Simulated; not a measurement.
# Cs2Be: from a guess to a relaxed structure, part 2 of 3

Where does this trial cell of Cs2Be go when cell and atoms are let free?

DFT PBE, scalar-relativistic, plane waves, PAW.

## 3. Relaxation on the finer mesh

The input, input.yaml:

```yaml
crystal:
  lattice:
    - [-3.39541193, 3.39541193, 4.79175231]
    - [3.39541193, -3.39541193, 4.79175231]
    - [3.39541193, 3.39541193, -4.79175231]
  atoms:
    - { symbol: Cs, position: [0.375, 0.625, 0.75] }
    - { symbol: Cs, position: [0.375, 0.125, 0.75] }
    - { symbol: Cs, position: [0.875, 0.625, 0.25] }
    - { symbol: Cs, position: [0.375, 0.625, 0.25] }
    - { symbol: Be, position: [0.75, 0.25, 0.5] }
    - { symbol: Be, position: [0.0, 0.0, 0.0] }
basis:
  ecutwfc: 420
kpoints:
  mp_grid: { grid: [8, 8, 8] }
hamiltonian:
  xc: pbe
scf:
  occupations: { method: gaussian, width: 0.1 }
output:
  forces: true
  stress: true
  eigenvalues: true
  write_density: true
  write_potential: true
  elf: true
  volumetric_format: npy
relax:
  adjacent_minimum: "off"
  f_tol: 0.01
  max_steps: 80
  cell: { stress_tol: 0.05 }
```

The run is started by

```sh
dft run input.yaml --threads 1 --pin off --max-ram 2560MiB --backend cpu --events-out ev --progress --plain --runs-dir out
```

The program printed:

```text
Warning: RAYON_NUM_THREADS=1 ignored (pool sized by the plan → 1); use --threads N
Engine: dft, x86_64-unknown-linux-gnu
Pseudopotentials: kind: paw
Pseudopotential: Cs, paw, valence charge 9, recommended cutoff 420 eV (normal), Cs.paw
Pseudopotential: Be, paw, valence charge 2, recommended cutoff 420 eV (normal), Be.paw
Functional definition: PBE
  parameter kappa = 0.804
  parameter beta = 0.06672455060314922
  exchange = pbe_x(kappa = kappa, mu = beta*pi^2/3)
  correlation = pbe_c(beta = beta)
Crystal: 6 atoms, lattice volume = 220.973 Å³
Basis set: ecut = 420 eV, 4285 PW (Γ), exchange–correlation on 96×96×96 points (8 copies of the dense FFT grid, shifted against one another)
Bands: 26, of which v1, the nominal top of the filled ones, is band 20 counted from 1 (19 counted from 0)
Symmetry: 16 space group operations
Space group: I41/amd (ITA 141), of the structure as read, at distance tolerance 6.0e-5 Å
k-points: 59 of 512
Non-local potential: Cs, projectors of the file, l = 0: 3, l = 1: 2, l = 2: 2, l = 3: 2
Non-local potential: Be, projectors of the file, l = 0: 2, l = 1: 2, l = 2: 1
PAW form: soft (Blöchl's): semilocal exchange-correlation on the pseudo side does not see the compensation charge
PAW one-centre angular grid: Cs, 194 points (default); XC on 64 Gauss nodes
PAW one-centre angular grid: Be, 110 points (default); XC on 64 Gauss nodes
Initial density: superposition of atomic densities (neutral atoms: chi_scale 0, normalization atom), corrected by the library's trained network
Initial wavefunctions: pseudopotential atomic-orbital guess
Functional: x = pbe(κ = 0.804, μ = 0.2195149727645171), c = pbe(β = 0.06672455060314922)
SCF iter   1: F=—  HF=-22860.446552 eV  |F-HF|=—  |Δ(HF+E_count)|=         —  Δρ=7.74e-3  dr2=6.91e-1  ethr=1.77e-3  ⟨swp⟩=10.9  Hψ=10704  notcnv=0
preconditioner: auto → Kerker (q_TF=auto, 2.052 Å⁻¹)  [metal: Δε(μ)=0.004 eV  Ē_g=9.297 eV  σ=0.100 eV  W_gap=0.02  n_scr=26 (ndim 8)  ℏωp=14.1 eV  f_vac=0.000  D(μ)=6.11/eV (n_scr^D=50)]
SCF iter   2: F=—  HF=-22860.353390 eV  |F-HF|=—  |Δ(HF+E_count)|=   9.32e-2  Δρ=4.73e-3  dr2=2.69e-1  ethr=1.73e-3  ⟨swp⟩=1.0  Hψ=2007  notcnv=0  defer=2
SCF iter   3: F=—  HF=-22860.308569 eV  |F-HF|=—  |Δ(HF+E_count)|=   4.48e-2  Δρ=1.59e-3  dr2=1.51e-2  ethr=6.74e-4  ⟨swp⟩=2.9  Hψ=2200  notcnv=0  defer=5
SCF iter   4: F=—  HF=-22860.308914 eV  |F-HF|=—  |Δ(HF+E_count)|=   3.45e-4  Δρ=8.31e-4  dr2=9.57e-3  ethr=3.78e-5  ⟨swp⟩=2.1  Hψ=1959  notcnv=0  defer=5
SCF iter   5: F=—  HF=-22860.307957 eV  |F-HF|=—  |Δ(HF+E_count)|=   9.57e-4  Δρ=4.93e-4  dr2=3.41e-3  ethr=2.39e-5  ⟨swp⟩=1.0  Hψ=1495  notcnv=0  defer=5
SCF iter   6: F=—  HF=-22860.307465 eV  |F-HF|=—  |Δ(HF+E_count)|=   4.92e-4  Δρ=1.61e-4  dr2=3.65e-4  ethr=8.53e-6  ⟨swp⟩=1.5  Hψ=1533  notcnv=0  defer=5
SCF iter   7: F=—  HF=-22860.307422 eV  |F-HF|=—  |Δ(HF+E_count)|=   4.25e-5  Δρ=1.06e-5  dr2=5.40e-7  ethr=9.14e-7  ⟨swp⟩=2.0  Hψ=1764  notcnv=0  defer=5
SCF iter   8: F=—  HF=-22860.307388 eV  |F-HF|=—  |Δ(HF+E_count)|=   3.38e-5  Δρ=6.51e-6  dr2=3.49e-7  ethr=2.50e-10  ⟨swp⟩=16.1  Hψ=12690  notcnv=0
SCF iter   9: F=-22860.307388 eV  HF=-22860.307388 eV  |F-HF|=1.23e-8  |Δ(HF+E_count)|=   3.97e-8  Δρ=1.91e-6  dr2=1.60e-8  ethr=2.50e-10  ⟨swp⟩=7.8  Hψ=9648  notcnv=0
SCF 1 converged in 9 iterations: F = -22860.307388 eV  dr2 = 1.60e-8
relax step   1: F+E_penalty+E_count = -22860.30738840 eV  Δ(F+E_penalty+E_count) = +0.000e0 eV  max|allowed force component| = 1.156e-17 eV/Å  Δτ_max = 0.0000 Å  P = +3.671 GPa  Ω = 220.973 Å³  (9 SCF iters, dr2 threshold 1.00e-7 eV, accepted)
Crystal: 6 atoms, lattice volume = 254.573 Å³
Basis set: ecut = 420 eV, 4957 PW (Γ), exchange–correlation on 96×96×96 points (8 copies of the dense FFT grid, shifted against one another)
Initial density: handed on by an earlier stage of this run
Initial wavefunctions: those handed on with the density
iter 1 solved again at ethr=5.51e-5 eV; its pass at ethr=3.10e-3 eV (dr2=2.20e-2 eV) is discarded
SCF iter   1: F=—  HF=-22860.844605 eV  |F-HF|=—  |Δ(HF+E_count)|=         —  Δρ=2.09e-3  dr2=2.32e-2  ethr=5.51e-5  ⟨swp⟩=1.9  Hψ=10863  notcnv=0
preconditioner: auto → Kerker (q_TF=auto, 2.004 Å⁻¹)  [metal: Δε(μ)=0.019 eV  Ē_g=9.360 eV  σ=0.100 eV  W_gap=0.11  n_scr=26 (ndim 8)  ℏωp=13.2 eV  f_vac=0.000  D(μ)=6.78/eV (n_scr^D=58)]
SCF iter   2: F=—  HF=-22860.840349 eV  |F-HF|=—  |Δ(HF+E_count)|=   4.26e-3  Δρ=1.23e-3  dr2=8.93e-3  ethr=5.51e-5  ⟨swp⟩=1.0  Hψ=1534  notcnv=0
SCF iter   3: F=—  HF=-22860.838007 eV  |F-HF|=—  |Δ(HF+E_count)|=   2.34e-3  Δρ=2.91e-4  dr2=2.54e-4  ethr=2.23e-5  ⟨swp⟩=2.0  Hψ=2490  notcnv=0
SCF iter   4: F=—  HF=-22860.838080 eV  |F-HF|=—  |Δ(HF+E_count)|=   7.31e-5  Δρ=7.30e-5  dr2=2.24e-5  ethr=6.34e-7  ⟨swp⟩=2.0  Hψ=2742  notcnv=0
SCF iter   5: F=—  HF=-22860.838078 eV  |F-HF|=—  |Δ(HF+E_count)|=   1.44e-6  Δρ=1.29e-5  dr2=6.80e-7  ethr=5.61e-8  ⟨swp⟩=2.1  Hψ=2510  notcnv=0
SCF iter   6: F=-22860.838078 eV  HF=-22860.838078 eV  |F-HF|=1.25e-8  |Δ(HF+E_count)|=   1.81e-8  Δρ=2.88e-6  dr2=3.85e-8  ethr=1.50e-9  ⟨swp⟩=13.5  Hψ=12589  notcnv=0
SCF 2 converged in 6 iterations: F = -22860.838078 eV  dr2 = 3.85e-8
relax step   2: F+E_penalty+E_count = -22860.83807839 eV  Δ(F+E_penalty+E_count) = -5.307e-1 eV  max|allowed force component| = 1.084e-17 eV/Å  Δτ_max = 0.0000 Å  P = +1.665 GPa  Ω = 254.573 Å³  energy of the carried Pulay correction = -5.847e-4 eV  (6 SCF iters, dr2 threshold 6.00e-7 eV, accepted)
Crystal: 6 atoms, lattice volume = 291.177 Å³
Basis set: ecut = 420 eV, 5769 PW (Γ), exchange–correlation on 96×96×96 points (8 copies of the dense FFT grid, shifted against one another)
iter 1 solved again at ethr=4.97e-5 eV; its pass at ethr=3.10e-3 eV (dr2=1.99e-2 eV) is discarded
SCF iter   1: F=—  HF=-22861.099331 eV  |F-HF|=—  |Δ(HF+E_count)|=         —  Δρ=1.74e-3  dr2=2.23e-2  ethr=4.97e-5  ⟨swp⟩=2.5  Hψ=10803  notcnv=0
preconditioner: auto → Kerker (q_TF=auto, 1.960 Å⁻¹)  [metal: Δε(μ)=0.014 eV  Ē_g=9.078 eV  σ=0.100 eV  W_gap=0.08  n_scr=26 (ndim 8)  ℏωp=11.9 eV  f_vac=0.000  D(μ)=8.66/eV (n_scr^D=58)]
SCF iter   2: F=—  HF=-22861.095904 eV  |F-HF|=—  |Δ(HF+E_count)|=   3.43e-3  Δρ=1.05e-3  dr2=8.48e-3  ethr=4.97e-5  ⟨swp⟩=1.0  Hψ=1534  notcnv=0
SCF iter   3: F=—  HF=-22861.094153 eV  |F-HF|=—  |Δ(HF+E_count)|=   1.75e-3  Δρ=2.88e-4  dr2=3.62e-4  ethr=2.12e-5  ⟨swp⟩=2.1  Hψ=2497  notcnv=0
SCF iter   4: F=—  HF=-22861.094212 eV  |F-HF|=—  |Δ(HF+E_count)|=   5.85e-5  Δρ=6.87e-5  dr2=2.42e-5  ethr=9.05e-7  ⟨swp⟩=2.1  Hψ=2704  notcnv=0
SCF iter   5: F=—  HF=-22861.094218 eV  |F-HF|=—  |Δ(HF+E_count)|=   6.06e-6  Δρ=1.36e-5  dr2=8.22e-7  ethr=6.04e-8  ⟨swp⟩=2.8  Hψ=2750  notcnv=0
SCF iter   6: F=-22861.094218 eV  HF=-22861.094218 eV  |F-HF|=4.84e-8  |Δ(HF+E_count)|=   4.20e-7  Δρ=4.20e-6  dr2=1.08e-7  ethr=1.50e-9  ⟨swp⟩=14.1  Hψ=12838  notcnv=0
SCF 3 converged in 6 iterations: F = -22861.094218 eV  dr2 = 1.08e-7
relax step   3: F+E_penalty+E_count = -22861.09421842 eV  Δ(F+E_penalty+E_count) = -2.561e-1 eV  max|allowed force component| = 3.469e-18 eV/Å  Δτ_max = 0.0000 Å  P = +0.726 GPa  Ω = 291.177 Å³  energy of the carried Pulay correction = -1.135e-3 eV  (6 SCF iters, dr2 threshold 6.00e-7 eV, accepted)
[... from here on, the SCF cycles and remarks between the steps are left out ...]
relax step   4: F+E_penalty+E_count = -22861.20228463 eV  Δ(F+E_penalty+E_count) = -1.081e-1 eV  max|allowed force component| = 3.358e-29 eV/Å  Δτ_max = 0.0000 Å  P = +0.277 GPa  Ω = 327.464 Å³  energy of the carried Pulay correction = -1.610e-3 eV  (6 SCF iters, dr2 threshold 6.00e-7 eV, accepted)
relax step   5: F+E_penalty+E_count = -22861.23325669 eV  Δ(F+E_penalty+E_count) = -3.097e-2 eV  max|allowed force component| = 1.156e-18 eV/Å  Δτ_max = 0.0000 Å  P = +0.014 GPa  Ω = 365.441 Å³  energy of the carried Pulay correction = -2.046e-3 eV  (6 SCF iters, dr2 threshold 1.93e-7 eV, accepted)
relax step   6: F+E_penalty+E_count = -22861.23335502 eV  Δ(F+E_penalty+E_count) = -9.833e-5 eV  max|allowed force component| = 3.469e-18 eV/Å  Δτ_max = 0.0000 Å  P = +0.003 GPa  Ω = 367.719 Å³  energy of the carried Pulay correction = -2.070e-3 eV  (7 SCF iters, accepted)
relax step   7: F+E_penalty+E_count = -22861.27048252 eV  Δ(F+E_penalty+E_count) = -3.713e-2 eV  max|allowed force component| = 9.830e-18 eV/Å  Δτ_max = 0.0000 Å  P = +0.117 GPa  Ω = 367.719 Å³  stress off target by 1.18e-1 GPa  SCF on the basis re-selected at this cell (its energy is not comparable with the rows above)  (7 SCF iters)
relax step   8: F+E_penalty+E_count = -22861.28357186 eV  Δ(F+E_penalty+E_count) = -1.309e-2 eV  max|allowed force component| = 7.228e-18 eV/Å  Δτ_max = 0.0000 Å  P = +0.058 GPa  Ω = 393.123 Å³  energy of the carried Pulay correction = -3.600e-4 eV  (7 SCF iters, dr2 threshold 3.45e-8 eV, accepted)
relax step   9: F+E_penalty+E_count = -22861.28876629 eV  Δ(F+E_penalty+E_count) = -5.194e-3 eV  max|allowed force component| = 1.041e-17 eV/Å  Δτ_max = 0.0000 Å  P = +0.009 GPa  Ω = 421.369 Å³  energy of the carried Pulay correction = -9.880e-4 eV  (7 SCF iters, dr2 threshold 8.55e-9 eV, accepted)
relax step  10: F+E_penalty+E_count = -22861.28880922 eV  Δ(F+E_penalty+E_count) = -4.293e-5 eV  max|allowed force component| = 8.674e-18 eV/Å  Δτ_max = 0.0000 Å  P = +0.000 GPa  Ω = 427.212 Å³  energy of the carried Pulay correction = -1.115e-3 eV  (8 SCF iters, accepted)
Basis set: ecut = 420 eV, 8375 PW (Γ), exchange–correlation on 120×120×120 points (8 copies of the dense FFT grid, shifted against one another)
iter 1 solved again at ethr=1.59e-5 eV; its pass at ethr=3.10e-3 eV (dr2=6.35e-3 eV) is discarded
SCF iter   1: F=—  HF=-22861.289801 eV  |F-HF|=—  |Δ(HF+E_count)|=         —  Δρ=2.39e-5  dr2=4.80e-7  ethr=1.59e-5  ⟨swp⟩=3.5  Hψ=12924  notcnv=0
eigensolver tolerance schedule: the retry pair's looser diagonalisation over-reported the residual by 13223.23 of it (diagonalisation noise at an unbounded share of the residual, at the tolerance the schedule requests for it); recorded, not acted on — ethr = c·dr2/N_el stays at c = 1.0e-1
preconditioner: auto → Kerker (q_TF=auto, 1.838 Å⁻¹)  [metal: Δε(μ)=0.004 eV  Ē_g=2.039 eV  σ=0.100 eV  W_gap=0.02  n_scr=58 (ndim 8)  ℏωp=5.1 eV  f_vac=0.000  D(μ)=12.86/eV (n_scr^D=88)]
SCF iter   2: F=—  HF=-22861.289901 eV  |F-HF|=—  |Δ(HF+E_count)|=   9.95e-5  Δρ=1.26e-5  dr2=7.38e-8  ethr=1.20e-9  ⟨swp⟩=4.1  Hψ=3955  notcnv=0
SCF iter   3: F=—  HF=-22861.289904 eV  |F-HF|=—  |Δ(HF+E_count)|=   3.57e-6  Δρ=2.89e-6  dr2=4.18e-9  ethr=1.85e-10  ⟨swp⟩=2.0  Hψ=2556  notcnv=0
SCF iter   4: F=—  HF=-22861.289904 eV  |F-HF|=—  |Δ(HF+E_count)|=   2.04e-7  Δρ=2.44e-7  dr2=5.39e-10  ethr=1.04e-11  ⟨swp⟩=2.2  Hψ=2715  notcnv=0
SCF iter   5: F=—  HF=-22861.289904 eV  |F-HF|=—  |Δ(HF+E_count)|=  4.29e-10  Δρ=5.82e-8  dr2=6.03e-11  ethr=1.35e-12  ⟨swp⟩=2.3  Hψ=2112  notcnv=0
SCF iter   6: F=-22861.289904 eV  HF=-22861.289904 eV  |F-HF|=1.09e-11  |Δ(HF+E_count)|=  1.82e-11  Δρ=2.11e-8  dr2=1.23e-11  ethr=1.00e-12  ⟨swp⟩=9.1  Hψ=7261  notcnv=0
SCF 11 converged in 6 iterations: F = -22861.289904 eV  dr2 = 1.23e-11
relax step  11: F+E_penalty+E_count = -22861.28990431 eV  Δ(F+E_penalty+E_count) = -1.095e-3 eV  max|allowed force component| = 8.674e-18 eV/Å  Δτ_max = 0.0000 Å  P = +0.002 GPa  Ω = 427.212 Å³  stress off target by 3.46e-3 GPa  SCF on the basis re-selected at this cell (its energy is not comparable with the rows above)  (6 SCF iters)
basis re-selected at this cell: Δ(F+E_penalty+E_count) = -1.095e-3 eV, ΔP = +0.002 GPa vs the last step (what re-selecting the basis moved, of the pressure what is left beyond the Pulay correction that the steps carried, after the strain that the cell walked since its last selection, with what the two solves' SCF thresholds leave and, on support functions, any second-order correction that the steps lacked; it is no measure of the basis error at this ecutwfc). The dense FFT grid was sized anew with the basis: this SCF ran on 60×60×60 points, the steps before it on 54×54×54, so part of this shift can come from that change (see relax.cell in the input reference). This SCF's stress stands 3.46e-3 GPa from its target on what of the cell is left free (relax.cell.stress_tol is 5.00e-2 GPa) and its largest allowed force component is 8.67e-18 eV/Å (relax.f_tol is 1.00e-2 eV/Å): within both
SCF converged after 6 iterations
Free energy (F): -22861.289904 eV
Harris-Foulkes:  -22861.289904 eV  (|F-HF|=1.09e-11)
Internal energy: -22861.225623 eV  (E = F + TS)
E sigma→0 (E₀):  -22861.257764 eV
Entropy (-TS):   -0.064281 eV (-10.714 meV/atom)
Fermi energy:    2.798187 eV
--- Per-component energies (eV) ---
  E_band       = -354.407407
  E_kinetic    = 587.452049
  E_local      = -1673.902355  (includes V_loc(G=0)·N_el)
  E_nonlocal   = 133.879237
  E_hartree    = 607.242078
  E_xc         = -723.457868
  E_vxc        = -529.989781  (∫ρ·V_xc dr)
  E_paw        = -20386.284423  (= ΣΔE_a)
  E_vpaw       = -86.330814  (= ΣTr[D̂ρ^β])
  E_aug_tail   = -0.000006  (compensation charges beyond the density's cutoff)
  E_ewald      = -1406.154334
  E_smearing   = -0.064281  (= −TS)
  E_closure    = 0.000000  (closes the sum)
  Σ components = -22861.289904   (vs F -22861.289904, Δ=0.00e0)
--- Forces (eV/Å), atoms counted from 1 ---
  atom   1  Cs     0.00000000     0.00000000    -0.00000000
  atom   2  Cs    -0.00000000     0.00000000    -0.00000000
  atom   3  Cs     0.00000000     0.00000000    -0.00000000
  atom   4  Cs    -0.00000000     0.00000000     0.00000000
  atom   5  Be     0.00000000     0.00000000     0.00000000
  atom   6  Be    -0.00000000     0.00000000     0.00000000
  max |Σ_I F_I| component: 1.21e-17 eV/Å
--- Stress (GPa, compression-positive) ---
        0.003464       0.000000       0.000000
        0.000000       0.003464       0.000000
        0.000000       0.000000      -0.000559
  P = ⅓ Tr σ = 0.0021 GPa (0.021 kbar)
--- Band table (eV; the first three rows and the last of 59) ---
  k-point 0: bands = ["-21.3557", "-21.2506", "-21.2506", "-21.2495", "-8.9077", "-8.3800", "-8.3800", "-8.3733", "-8.2095", "-8.2038", "-7.8403", "-7.8403", "-7.8396", "-7.7755", "-7.7755", "-7.7728", "-0.2877", "0.7803", "1.8103", "2.6959", "2.6959", "2.7009", "3.3766", "3.3803", "3.3803", "3.7372"]
  k-point 1: bands = ["-21.3518", "-21.2547", "-21.2506", "-21.2495", "-8.8764", "-8.3829", "-8.3601", "-8.3538", "-8.2085", "-8.1918", "-7.8551", "-7.8539", "-7.8528", "-7.8160", "-7.7854", "-7.7836", "-0.2334", "0.7187", "1.8882", "2.7283", "2.7323", "2.8350", "3.2881", "3.2895", "3.3914", "3.5006"]
  k-point 2: bands = ["-21.3406", "-21.2663", "-21.2505", "-21.2497", "-8.7876", "-8.3954", "-8.3028", "-8.2975", "-8.2063", "-8.1545", "-7.9235", "-7.9074", "-7.9062", "-7.8968", "-7.7975", "-7.7970", "-0.0883", "0.5842", "2.0928", "2.7600", "2.7612", "3.0427", "3.2778", "3.2817", "3.2831", "3.5039"]
  k-point 58: bands = ["-21.3032", "-21.3032", "-21.2507", "-21.2507", "-8.5182", "-8.5182", "-8.1521", "-8.1521", "-8.1180", "-8.1180", "-8.0986", "-8.0986", "-8.0306", "-8.0306", "-7.8063", "-7.8063", "0.2824", "0.2824", "2.6075", "2.6075", "2.7037", "2.7037", "3.5920", "3.5920", "3.6550", "3.6550"]
--- Relaxed structure (9 steps of the walk, 9 accepted, 2 SCFs on fresh bases) ---
  F+E_penalty+E_count = -22861.28990431 eV   max|allowed force component| = 8.674e-18 eV/Å   (the final SCF, on the basis selected at the relaxed cell)
  cell:  # Å, volume = 427.2123 Å³
    - [-4.23242712578737, 4.23242712578737, 5.962175617063026]
    - [4.23242712578737, -4.23242712578737, 5.962175617063026]
    - [4.23242712578737, 4.23242712578737, -5.962175617063026]
  atoms:
    - { symbol: Cs, position: [0.37499999999999994, 0.625, 0.75] }
    - { symbol: Cs, position: [0.375, 0.125, 0.75] }
    - { symbol: Cs, position: [0.8749999999999999, 0.6250000000000001, 0.24999999999999997] }
    - { symbol: Cs, position: [0.37499999999999994, 0.625, 0.24999999999999997] }
    - { symbol: Be, position: [0.75, 0.25, 0.5] }
    - { symbol: Be, position: [2.062857586963723e-34, -8.765315161999872e-35, -1.4684684237231149e-36] }
```

Run time: 3.2 min. Hardware: 1 thread of AMD EPYC 9R14 (Zen 4), shared host; peak memory 0.96 GiB.

Step by step:

```
step  E - E(step 1) (eV/cell)  largest force component (eV/Å)  pressure (GPa)  volume (Å³)
   1                   0.0000                          0.0000            3.67       220.97
   2                  -0.5307                          0.0000            1.66       254.57
   3                  -0.7868                          0.0000            0.73       291.18
   4                  -0.8949                          0.0000            0.28       327.46
   5                  -0.9259                          0.0000            0.01       365.44
   6                  -0.9260                          0.0000            0.00       367.72
   7                  -0.9631                          0.0000            0.12       367.72
   8                  -0.9762                          0.0000            0.06       393.12
   9                  -0.9814                          0.0000            0.01       421.37
  10                  -0.9814                          0.0000            0.00       427.21
  11                  -0.9825                          0.0000            0.00       427.21
```

Step 1 is the start. Steps 7, 11 each repeat the geometry before them on a plane-wave basis chosen anew, so the energy can jump there without any move.

Lengths and angles in the start's conventional setting:

|  | before | after | change |
| --- | --- | --- | --- |
| a (Å) | 6.791 | 8.465 | +24.7 % |
| b (Å) | 6.791 | 8.465 | +24.7 % |
| c (Å) | 9.584 | 11.924 | +24.4 % |
| volume (Å³/atom) | 36.83 | 71.20 | +93.3 % |
| shortest distance (Å) | 3.392 | 4.224 | +24.5 % |
| space group (0.01 Å) | I4_1/amd | I4_1/amd | same |

The run keeps the 16 symmetry operations of the start, so it could not have lowered the symmetry.

Axes a, b and c in the maps are those of this run's conventional cell (a, b, c = 8.465, 8.465, 11.924 Å).

Density in a lattice plane of the grid's cell (edges 8.46 and 11.92 Å, at 0.000 of the third edge), which holds Cs and Be.

Ten even steps from '0' (0.01 e/Å³) to '9' (1.08 e/Å³):
```
110000000000000001
000000000000000000
000000000000000000
000000001110000000
000000011011000000
000000001110000000
000000000000000000
000000000000000000
000000000000000000
000000000000000000
001488410001488410
003955930003955930
003955930003955930
001488410001488410
000000000000000000
000000000000000000
000000000000000000
000000000000000000
110000000000000001
011000000000000011
```
Columns run along the first of these edges and rows up along the second, over one cell in 18 and 20 even steps from the bottom left corner. Atoms in the plane (fractional): Cs at (0.75, 0.38), Cs at (0.25, 0.38), Be at (0.50, 0.75), Be at (0.00, 0.00).

ELF in the same plane.

Values, 12 rows by 8 columns:
```
0.93 0.86 0.18 0.26 0.50 0.26 0.18 0.86
0.50 0.26 0.18 0.86 0.93 0.86 0.18 0.26
0.04 0.07 0.38 0.93 0.03 0.93 0.38 0.07
0.03 0.05 0.27 0.87 0.93 0.87 0.27 0.05
0.10 0.12 0.09 0.23 0.50 0.23 0.09 0.12
0.37 0.14 0.49 0.10 0.04 0.10 0.49 0.14
0.10 0.80 0.48 0.83 0.03 0.83 0.48 0.80
0.03 0.83 0.48 0.80 0.10 0.80 0.48 0.83
0.04 0.10 0.49 0.14 0.37 0.14 0.49 0.10
0.50 0.23 0.09 0.12 0.10 0.12 0.09 0.23
0.93 0.87 0.27 0.05 0.03 0.05 0.27 0.87
0.01 0.93 0.38 0.07 0.04 0.07 0.38 0.93
```
Columns run along the first of these edges and rows up along the second, over one cell in 8 and 12 even steps from the bottom left corner. Atoms in the plane (fractional): Cs at (0.75, 0.38), Cs at (0.25, 0.38), Be at (0.50, 0.75), Be at (0.00, 0.00).

Both are smooth fields of the valence electrons: close to the nuclei they are not physical.

Outside the cores ELF peaks at 0.94 in the shell around Be, 1.1 Å from Be; 0.94 beside Be, off the lines to its neighbours, 1.1 Å from Be.

(Continued in part 3 of 3.)
